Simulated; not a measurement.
# CrAu4: energies, forces and stress near the listed structure, part 2 of 2

How do energy, forces, pressure and gap of CrAu4 change under swapped elements, distortions that keep the symmetry? Each case is one self-consistent run.

DFT PBE, scalar-relativistic, plane waves, PAW. The steps go on from the part before.

### Step 5. A distortion that keeps the symmetry

The change: strain xx, yy, zz, yz, xz, xy = -1.5, -1.5, +0.0, +0.0, +0.0, +0.0 %; atoms moved by 0.15 Å root mean square, at most 0.17 Å.

The input, input.yaml:

```yaml
crystal:
  lattice:
    - [-3.1941674401, 3.1941674401, 2.037913861]
    - [3.1941674401, -3.1941674401, 2.037913861]
    - [3.1941674401, 3.1941674401, -2.037913861]
  atoms:
    - { symbol: Cr, position: [0.0, 0.0, 0.0], spin: 3.89 }
    - { symbol: Au, position: [0.591091668, 0.2264318378, 0.8175235059] }
    - { symbol: Au, position: [0.408908332, 0.7735681622, 0.1824764941] }
    - { symbol: Au, position: [0.2264318378, 0.408908332, 0.6353401698] }
    - { symbol: Au, position: [0.7735681622, 0.591091668, 0.3646598302] }
basis:
  ecutwfc: 420
kpoints:
  mp_grid: { grid: [10, 10, 10] }
hamiltonian:
  xc: pbe
scf:
  occupations: { method: gaussian, width: 0.1 }
output:
  forces: true
  stress: true
  eigenvalues: true
  populations: true
magnetization:
  spin_polarized: true
```

The run is started by

```sh
> dft run input.yaml --threads 1 --pin off --max-ram 2560MiB --backend cpu --events-out ev --progress --plain --runs-dir out
```

The log of the run:

```text
Warning: RAYON_NUM_THREADS=1 ignored (pool sized by the plan → 1); use --threads N
Engine: dft, x86_64-unknown-linux-gnu
Pseudopotentials: kind: paw
Pseudopotential: Cr, paw, valence charge 14, recommended cutoff 420 eV (normal), Cr.paw
Pseudopotential: Au, paw, valence charge 19, recommended cutoff 420 eV (normal), Au.paw
Functional definition: PBE
  parameter kappa = 0.804
  parameter beta = 0.06672455060314922
  exchange = pbe_x(kappa = kappa, mu = beta*pi^2/3)
  correlation = pbe_c(beta = beta)
Crystal: 5 atoms, lattice volume = 83.169 Å³
Basis set: ecut = 420 eV, 1631 PW (Γ), exchange–correlation on 72×72×72 points (8 copies of the dense FFT grid, shifted against one another)
Bands: 57, of which v1, the nominal top of the filled ones, is band 45 counted from 1 (44 counted from 0)
Symmetry: 8 space group operations
Space group: I4/m (ITA 87), of the structure as read, at distance tolerance 4.4e-5 Å
Magnetic group: BNS 87.75 (UNI 735), of the structure as read, at distance tolerance 4.4e-5 Å
k-points: 144 of 1000
Non-local potential: Cr, projectors of the file, l = 0: 3, l = 1: 2, l = 2: 3, l = 3: 1
Non-local potential: Au, projectors of the file, l = 0: 3, l = 1: 2, l = 2: 2, l = 3: 1
PAW form: soft (Blöchl's): semilocal exchange-correlation on the pseudo side does not see the compensation charge
PAW one-centre angular grid: Cr, 590 points (default); XC on 64 Gauss nodes
PAW one-centre angular grid: Au, 590 points (default); XC on 64 Gauss nodes
Initial density: superposition of atomic densities (chi_scale 0.1, normalization cell, long waves kept (reshape's long-wave potential 0.00 eV rms))
Starting moments: Σ|m| = 3.89 μB on 1 of 5 sites
Initial wavefunctions: pseudopotential atomic-orbital guess
Functional: x = pbe(κ = 0.804, μ = 0.2195149727645171), c = pbe(β = 0.06672455060314922)
SCF iter   1: F=—  HF=-55978.985965 eV  |F-HF|=—  |Δ(HF+E_count)|=         —  Δρ=7.63e-2 (↑7.63e-2 ↓6.86e-2)  dr2=2.68e1  dr2_m=1.92e-1  M=3.764 μB ∫|m|=3.962 μB  β_m=0.30  ethr=3.10e-3  ⟨swp⟩=5.4  Hψ=51310  notcnv=0  defer=306
Mixer restart at iter 1: flushing history
preconditioner: auto → Kerker (q_TF=auto, 2.764 Å⁻¹)  [metal: Δε(μ)=0.004 eV  Ē_g=9.152 eV  σ=0.100 eV  W_gap=0.02  n_scr=32 (ndim 8)  ℏωp=28.8 eV  f_vac=0.000  D(μ)=2.56/eV (n_scr^D=16)]
spin=Collinear: Kerker preconditioning applied to the charge; magnetization (m = ρ↑ − ρ↓) channel mixes plain (no charge-response kernel on spin).
SCF iter   2: F=—  HF=-55975.926104 eV  |F-HF|=—  |Δ(HF+E_count)|=    3.06e0  Δρ=3.88e-2 (↑3.67e-2 ↓3.88e-2)  dr2=8.53e0  dr2_m=2.73e-2  M=3.738 μB ∫|m|=3.937 μB  β_m=0.44  ethr=3.10e-3  ⟨swp⟩=2.3  Hψ=28079  notcnv=0  defer=1536
SCF iter   3: F=—  HF=-55974.036907 eV  |F-HF|=—  |Δ(HF+E_count)|=    1.89e0  Δρ=1.11e-2 (↑1.05e-2 ↓1.11e-2)  dr2=6.71e-1  dr2_m=2.64e-3  M=3.757 μB ∫|m|=3.962 μB  β_m=0.56  ethr=3.10e-3  ⟨swp⟩=2.1  Hψ=25857  notcnv=0  defer=1514
SCF iter   4: F=—  HF=-55974.040696 eV  |F-HF|=—  |Δ(HF+E_count)|=   3.79e-3  Δρ=1.08e-2 (↑1.08e-2 ↓5.17e-3)  dr2=1.60e-1  dr2_m=1.04e-2  M=3.645 μB ∫|m|=3.861 μB  β_m=0.65  ethr=7.46e-4  ⟨swp⟩=2.2  Hψ=22405  notcnv=0  defer=1466
SCF iter   5: F=—  HF=-55974.128155 eV  |F-HF|=—  |Δ(HF+E_count)|=   8.75e-2  Δρ=4.12e-3 (↑4.12e-3 ↓2.65e-3)  dr2=4.84e-2  dr2_m=6.71e-4  M=3.619 μB ∫|m|=3.835 μB  β_m=0.82  ethr=1.78e-4  ⟨swp⟩=2.0  Hψ=26605  notcnv=0  defer=1461
SCF iter   6: F=—  HF=-55974.126863 eV  |F-HF|=—  |Δ(HF+E_count)|=   1.29e-3  Δρ=3.06e-3 (↑3.06e-3 ↓1.05e-3)  dr2=4.48e-3  dr2_m=2.61e-3  M=3.668 μB ∫|m|=3.880 μB  β_m=0.91  ethr=5.38e-5  ⟨swp⟩=2.0  Hψ=30456  notcnv=0  defer=1458
SCF iter   7: F=—  HF=-55974.127811 eV  |F-HF|=—  |Δ(HF+E_count)|=   9.48e-4  Δρ=9.27e-4 (↑9.27e-4 ↓2.40e-4)  dr2=7.67e-4  dr2_m=1.64e-4  M=3.667 μB ∫|m|=3.880 μB  β_m=0.96  ethr=4.98e-6  ⟨swp⟩=2.0  Hψ=25473  notcnv=0  defer=1458
SCF iter   8: F=—  HF=-55974.127795 eV  |F-HF|=—  |Δ(HF+E_count)|=   1.55e-5  Δρ=1.55e-4 (↑1.55e-4 ↓1.08e-4)  dr2=7.68e-5  dr2_m=1.36e-6  M=3.663 μB ∫|m|=3.876 μB  β_m=0.98  ethr=8.52e-7  ⟨swp⟩=2.0  Hψ=23243  notcnv=0  defer=1458
SCF iter   9: F=—  HF=-55974.127784 eV  |F-HF|=—  |Δ(HF+E_count)|=   1.10e-5  Δρ=4.73e-5 (↑4.73e-5 ↓2.03e-5)  dr2=1.28e-6  dr2_m=7.48e-7  M=3.661 μB ∫|m|=3.875 μB  β_m=0.99  ethr=8.53e-8  ⟨swp⟩=2.5  Hψ=24052  notcnv=0  defer=1458
SCF iter  10: F=—  HF=-55974.127784 eV  |F-HF|=—  |Δ(HF+E_count)|=   1.83e-7  Δρ=2.68e-5 (↑2.68e-5 ↓4.34e-6)  dr2=8.59e-7  dr2_m=1.22e-7  M=3.662 μB ∫|m|=3.875 μB  β_m=0.96  ethr=1.42e-9  ⟨swp⟩=2.0  Hψ=28232  notcnv=0  defer=1458
SCF iter  11: F=—  HF=-55974.127784 eV  |F-HF|=—  |Δ(HF+E_count)|=   2.23e-8  Δρ=1.32e-5 (↑1.32e-5 ↓1.87e-6)  dr2=1.89e-7  dr2_m=3.17e-8  M=3.662 μB ∫|m|=3.875 μB  β_m=0.98  ethr=9.55e-10  ⟨swp⟩=1.5  Hψ=16976  notcnv=0  defer=1458
SCF iter  12: F=—  HF=-55974.127784 eV  |F-HF|=—  |Δ(HF+E_count)|=   6.13e-9  Δρ=1.10e-6 (↑1.10e-6 ↓4.55e-7)  dr2=2.35e-9  dr2_m=1.04e-10  M=3.662 μB ∫|m|=3.875 μB  β_m=0.99  ethr=2.11e-10  ⟨swp⟩=1.6  Hψ=17178  notcnv=0  defer=1458
SCF iter  13: F=-55974.127784 eV  HF=-55974.127784 eV  |F-HF|=1.46e-11  |Δ(HF+E_count)|=  2.40e-10  Δρ=1.11e-7 (↑1.11e-7 ↓8.03e-8)  dr2=3.64e-11  dr2_m=3.97e-13  M=3.662 μB ∫|m|=3.875 μB  ethr=2.61e-12  ⟨swp⟩=7.6  Hψ=63672  notcnv=0
SCF 1 converged in 13 iterations: F = -55974.127784 eV  dr2 = 3.64e-11
SCF converged after 13 iterations
Magnetization: 3.6616 μB (46.8308 up, 43.1692 down)
Absolute magnetization: 3.8848 μB (∫|ρ↑−ρ↓|, with the PAW one-centre terms)
Spin contamination: 0.2283 ħ² per cell (⟨S²⟩ above its minimum at these occupations)
Per-site moments (μB) at R_I (Å): [(3.353333573548645, 1.1331362010556614), (0.026418237125301117, 1.0745444947055147), (0.02641823712530143, 1.0745444947055147), (0.026418237125301284, 1.0745444947055147), (0.026418237125301166, 1.0745444947055147)]
Free energy (F): -55974.127784 eV
Harris-Foulkes:  -55974.127784 eV  (|F-HF|=1.46e-11)
Internal energy: -55974.115720 eV  (E = F + TS)
E sigma→0 (E₀):  -55974.121752 eV
Entropy (-TS):   -0.012065 eV (-2.413 meV/atom)
Fermi energy:    19.641301 eV
--- Per-component energies (eV) ---
  E_band       = -1049.440142
  E_kinetic    = 2766.017428
  E_local      = -8451.848206  (includes V_loc(G=0)·N_el)
  E_nonlocal   = 377.982118
  E_hartree    = 3614.801426
  E_xc         = -1053.289665
  E_vxc        = -1281.212899  (∫ρ·V_xc dr)
  E_paw        = -40024.902231  (= ΣΔE_a)
  E_vpaw       = -1689.987478  (= ΣTr[D̂ρ^β])
  E_aug_tail   = 0.006052  (compensation charges beyond the density's cutoff)
  E_ewald      = -13202.882643
  E_smearing   = -0.012065  (= −TS)
  E_closure    = -0.000000  (closes the sum)
  Σ components = -55974.127784   (vs F -55974.127784, Δ=0.00e0)
--- Forces (eV/Å), atoms counted from 1 ---
  atom   1  Cr    -0.00000000     0.00000000     0.00000000
  atom   2  Au    -2.45813170     0.55296972     0.00000000
  atom   3  Au     2.45813170    -0.55296972    -0.00000000
  atom   4  Au    -0.55296972    -2.45813170     0.00000000
  atom   5  Au     0.55296972     2.45813170     0.00000000
  max |Σ_I F_I| component: 1.73e-18 eV/Å
--- Stress (GPa, compression-positive) ---
       15.892083      -0.000000      -0.000000
        0.000000      15.892083       0.000000
        0.000000       0.000000       6.797949
  P = ⅓ Tr σ = 12.8607 GPa (128.607 kbar)
--- Band table (eV; the first three rows and the last of 288) ---
  k-point 0 ↑: bands = ["-86.0255", "-86.0096", "-86.0096", "-86.0026", "-52.8336", "-37.5996", "-37.5966", "-37.5630", "-37.5630", "-37.4700", "-37.4700", "-37.4332", "-37.4096", "-37.3880", "-37.3858", "-37.3583", "-37.3583", "-24.2506", "-24.2015", "-24.2015", "9.9792", "13.4730", "13.8214", "13.8275", "13.8275", "14.0219", "14.0219", "14.1001", "14.1400", "14.1400", "14.1432", "14.5575", "15.4527", "15.5279", "15.5279", "15.9301", "16.4002", "16.4002", "16.7521", "17.2290", "17.2469", "17.3379", "18.5322", "19.0519", "19.2711", "19.2711", "21.6831", "22.0193", "22.0193", "22.7751", "26.5776", "26.8563", "26.8563", "27.6206", "27.6206", "27.9839", "28.2333"]
  k-point 1 ↑: bands = ["-86.0252", "-86.0100", "-86.0096", "-86.0025", "-52.8336", "-37.6007", "-37.5943", "-37.5650", "-37.5592", "-37.4720", "-37.4706", "-37.4309", "-37.4092", "-37.3883", "-37.3857", "-37.3618", "-37.3575", "-24.2506", "-24.2016", "-24.2015", "10.0729", "13.2851", "13.7081", "13.7525", "13.8528", "13.8938", "13.9277", "14.0603", "14.2267", "14.2737", "14.4392", "14.5457", "15.4991", "15.5600", "15.5849", "15.8285", "16.3724", "16.4668", "16.7478", "17.1854", "17.3083", "17.3196", "18.5144", "19.0497", "19.2566", "19.3028", "20.8436", "21.9583", "22.1501", "23.7063", "26.1398", "26.7706", "26.9021", "27.2428", "27.2461", "28.4421", "28.6245"]
  k-point 2 ↑: bands = ["-86.0244", "-86.0111", "-86.0095", "-86.0023", "-52.8336", "-37.6039", "-37.5868", "-37.5693", "-37.5510", "-37.4764", "-37.4722", "-37.4258", "-37.4083", "-37.3890", "-37.3857", "-37.3716", "-37.3556", "-24.2506", "-24.2018", "-24.2015", "10.3491", "13.0218", "13.4953", "13.5168", "13.6642", "13.8292", "13.8487", "14.2595", "14.3304", "14.3896", "14.5456", "14.7310", "15.4343", "15.6536", "15.7181", "15.8836", "16.2166", "16.5392", "16.7414", "17.0483", "17.2888", "17.5631", "18.4574", "19.0548", "19.2155", "19.3801", "19.9526", "21.7963", "22.2857", "24.8142", "25.9024", "26.1663", "26.5204", "26.7065", "27.4657", "28.8883", "29.2088"]
  k-point 143 ↓: bands = ["-85.9924", "-85.9884", "-85.9884", "-85.9779", "-49.3576", "-37.5718", "-37.5249", "-37.5249", "-37.5150", "-37.4890", "-37.3944", "-37.3888", "-37.3888", "-37.3825", "-37.3825", "-37.3710", "-37.3167", "-20.9021", "-20.7367", "-20.7367", "12.7157", "12.8580", "13.0266", "13.0266", "13.2508", "13.3016", "14.0558", "14.1394", "14.3008", "14.3008", "14.6597", "14.6597", "15.5535", "15.9709", "16.4963", "16.4963", "16.5770", "16.9810", "17.3988", "17.3988", "17.7191", "17.7506", "18.0873", "18.0873", "20.8131", "21.9587", "21.9587", "22.1692", "22.3041", "22.4444", "26.4102", "30.2703", "30.6917", "30.6917", "31.3971", "31.3971", "31.5189"]
--- Löwdin populations: 5 sites ---
  site symbol       q [e]    m [muB]
     0     Cr     13.9286     3.7549
     1     Au     18.8133    -0.0108
     2     Au     18.8133    -0.0108
     3     Au     18.8133    -0.0108
     4     Au     18.8133    -0.0108
  spilling = 0.009092 (of n_electrons = 90.000000)
```

Wall time 1.7 min (1 thread of Intel Xeon Platinum 8488C (Sapphire Rapids), shared host); peak memory 1.1 GiB.

Per atom:

| atom | moment in the atom's sphere (μB) | Löwdin electrons |
| --- | --- | --- |
| Cr1 | 3.35 | 13.93 |
| Au2 | 0.03 | 18.81 |
| Au3 | 0.03 | 18.81 |
| Au4 | 0.03 | 18.81 |
| Au5 | 0.03 | 18.81 |

The Löwdin counts miss 0.82 of the 90 electrons, which the atomic orbitals do not span, so they are no charges.

### Step 6. Results

What follows sums up all 2 parts.

| step | case | energy (meV/atom) | pressure (GPa) | largest force (eV/Å) | gap on the mesh (eV) |
| --- | --- | --- | --- | --- | --- |
|  | listed cell | 0 | 2.0 | 0.01 | 0.00 |
| 4 | one element swapped, cell strained: Au → Ta | n/a | -20.6 | 1.27 | 0.00 |
| 5 | a distortion that keeps the symmetry | +156.7 | 12.9 | 2.52 | 0.00 |

Energies are counted from the listed cell, with the smearing taken to zero. Other atoms or functionals have another zero of energy (n/a). A gap of 0.00 means none on the mesh at this level.

**Reading.** The listed cell carries 2.0 GPa and forces up to 0.01 eV/Å at this level, so it is not this functional's equilibrium. No comparable point lies below the listed cell. Spin-orbit coupling is left out for Au, Ta.
